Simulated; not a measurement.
# BiSe: the cost of one run

Computed with an electronic-structure code (DFT PBE, scalar-relativistic, plane waves, PAW, unless a step's input says otherwise).

1 further run of the same task is left out (it didn't finish).

**1. The starting structure**

The structure is cubic, space group Fm-3m (No. 225). The conventional cell has a = 6.160 Å, b = 6.160 Å, c = 6.160 Å, α = 90.00°, β = 90.00°, γ = 90.00°. Bi (site symmetry m-3m) has 6 Se at 3.08 Å as nearest neighbours. Se (site symmetry m-3m) has 6 Bi at 3.08 Å as nearest neighbours.

As a file:

```xyz
2
Lattice="0.0000 3.0801 3.0801 3.0801 0.0000 3.0801 3.0801 3.0801 0.0000" Properties=species:S:1:pos:R:3 pbc="T T T"
Bi    0.0000    0.0000    0.0000
Se    3.0801    3.0801    3.0801
```

It goes back to an entry of the Materials Project, which need not be the stable form.

It is the result of an earlier relaxation at this level (volume 29.22 Å³/atom; gap on the mesh: none (metal)).

**2. The reference: the undisturbed cell on the scan's mesh**

Contents of input.yaml:

```yaml
crystal:
  lattice:
    - [0.0, 3.080059, 3.080059]
    - [3.080059, 0.0, 3.080059]
    - [3.080059, 3.080059, 0.0]
  atoms:
    - { symbol: Bi, position: [0.0, 0.0, 0.0] }
    - { symbol: Se, position: [0.5, 0.5, 0.5] }
basis:
  ecutwfc: 420
kpoints:
  mp_grid: { grid: [10, 10, 10] }
hamiltonian:
  xc: pbe
scf:
  occupations: { method: gaussian, width: 0.15 }
output:
  forces: true
  stress: true
  eigenvalues: true
  write_density: true
  write_potential: true
  elf: true
  volumetric_format: npy
```

Run with:

```
$ dft run input.yaml --threads 1 --pin off --max-ram 2560MiB --backend cpu --events-out ev --progress --plain --runs-dir out
```

What time and memory should one allow on 1 thread of Intel Xeon Gold 6455B (Sapphire Rapids), shared host?

About 2.6 s, with a peak of 0.41 GiB.
